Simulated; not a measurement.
# HfNCl (singlet): trial inputs and their diagnosis at a displaced geometry (v1)

3 inputs are run for HfNCl (singlet) as typed; the log has to tell whether the result can be used and what must change.

Method: the settings change from run to run; program: unnamed code, Gaussian basis.

11 further runs of the same task are left out: 2 that didn't finish, 9 set aside as unsound or not needed. Runs told in other sessions of the task aren't counted.

### 1 The system

The geometry is a PBE0/def2-TZVP stationary point (not a proven minimum) with its atoms shifted at random (size 0.040 Å). No spin-orbit coupling is included. Elements past krypton take def2 core potentials.

3 atoms, charge 0, spin multiplicity 1.

Atoms are counted from 1 here; the program's logs count them from 0.

Bond lengths: Hf1–N2 1.734 Å, Hf1–Cl3 2.428 Å. Angles: N2–Hf1–Cl3 109.4°.

### 2 Attempt 1

in.yaml reads:

```yaml
crystal:
  periodic: [false, false, false]
  atoms:
    - {symbol: Hf, position_ang: [-0.007279, 0.144994, 0.325704]}
    - {symbol: N, position_ang: [-0.008112, -1.398970, 1.114613]}
    - {symbol: Cl, position_ang: [0.039852, -0.177278, -2.080135]}
basis:
  gaussian: {orbitals: def2-mTZVP}
magnetization: {spin_polarized: false, initial_magnetization: 1}
hamiltonian: {xc: hf}
accuracy: high
output: {forces: true, orbitals: {seedname: orbitals}}
```

Launch:

```console
> dft run in.yaml --threads 1 --pin off --events-out ev --progress --plain --max-ram 2393MiB
```

The program printed:

```text
Error: a molecule whose nuclei and cores have a total charge of 36 cannot have a net charge of 0 together with 1 unpaired electrons
```

Wall time 0.03 s (1 thread of Arm Neoverse V1, shared host).

What is wrong: The run was refused. The number of unpaired electrons doesn't fit the electron count. To mend it, make charge and initial_magnetization agree.

### 3 Attempt 2

in.yaml reads:

```yaml
crystal:
  periodic: [false, false, false]
  atoms:
    - {symbol: Hf, position_ang: [-0.007279, 0.144994, 0.325704]}
    - {symbol: N, position_ang: [-0.008112, -1.398970, 1.114613]}
    - {symbol: Cl, position_ang: [0.039852, -0.177278, -2.080135]}
basis:
  gaussian: {orbitals: def2-SVP}
correlation: {method: fic_mrcisd_q, electrons: outside_noble_gas, active_space: {window: {electrons: 2, orbitals: 2}, states: [{multiplicity: 1, weights: [1, 1]}], root: 5}}
```

The command is unchanged.

The program printed:

```text
Error: the active space averages no state 5, counted from zero
```

It took 0.03 s on 1 thread of Arm Neoverse V1, shared host.

What is wrong: The run was refused. The root asked for lies beyond the states averaged. To mend it, average more states or name a lower root.

### 4 Attempt 3

in.yaml reads:

```yaml
crystal:
  periodic: [false, false, false]
  atoms:
    - {symbol: Hf, position_ang: [-0.007279, 0.144994, 0.325704]}
    - {symbol: N, position_ang: [-0.008112, -1.398970, 1.114613]}
    - {symbol: Cl, position_ang: [0.039852, -0.177278, -2.080135]}
basis:
  gaussian: {orbitals: def2-SVP}
correlation: {active_space: {ras: {orbitals: [8, 0, 46], electrons: 13, max_holes: 2, max_particles: 2}, fixed_orbitals: true}}
accuracy: high
```

The command is unchanged.

The program printed:

```text
Functional definition: HF
  name "HF"
  cite "Fock, Z. Phys. 61, 126 (1930) doi:10.1007/BF01340294"
  parent pbe
  exchange = exact_x
  correlation = 0
1309 factors; integrals over basis functions are off by at most 3.6e-9 eV
mean field evaluation 1: about -15255.7313 eV, gradient 7.4e1 eV
mean field evaluation 2: about -15255.9062 eV, gradient 7.4e1 eV
mean field evaluation 4: about -15269.2798 eV, gradient 1.4e1 eV
mean field evaluation 8: about -15270.0596 eV, gradient 1.5e0 eV
mean field evaluation 16: about -15270.1211 eV, gradient 8.3e-6 eV
mean field evaluation 32: about -15270.1211 eV, gradient 2.6e-6 eV
mean field evaluation 64: about -15264.8315 eV, gradient 1.2e1 eV
mean field evaluation 96: about -15263.4177 eV, gradient 1.6e0 eV
mean field -15270.12110914 eV, -561.1666003011 hartree, gradient 5.4e-8 eV, S^2 0.000000; 5 other end points of the search recorded, 0 dependent functions left out
reference -15270.12110914 eV, -561.1666003011 hartree; 18, 18 occupied and 46, 46 virtual orbitals, 1309 factors
Error: 13 electrons in 54 orbitals form no window around the highest filled level of the reference
```

It took 2.7 s on 1 thread of Arm Neoverse V1, shared host.

**Diagnosis.** The run stopped with an error. The electron count of the restricted space is wrong. To mend it, count the correlated electrons again.

### 5 How the runs ended

```tsv
attempt	level	ended	cause	time
1	HF (ROHF)/def2-mTZVP	refused	the number of unpaired electrons doesn't fit the electron count	0.03 s
2	MRCISD+Q(2,2)/def2-SVP	refused	the root asked for lies beyond the states averaged	0.03 s
3	CISD/def2-SVP	stopped by an error	the electron count of the restricted space is wrong	2.7 s
```

2 refused, 1 stopped by an error.
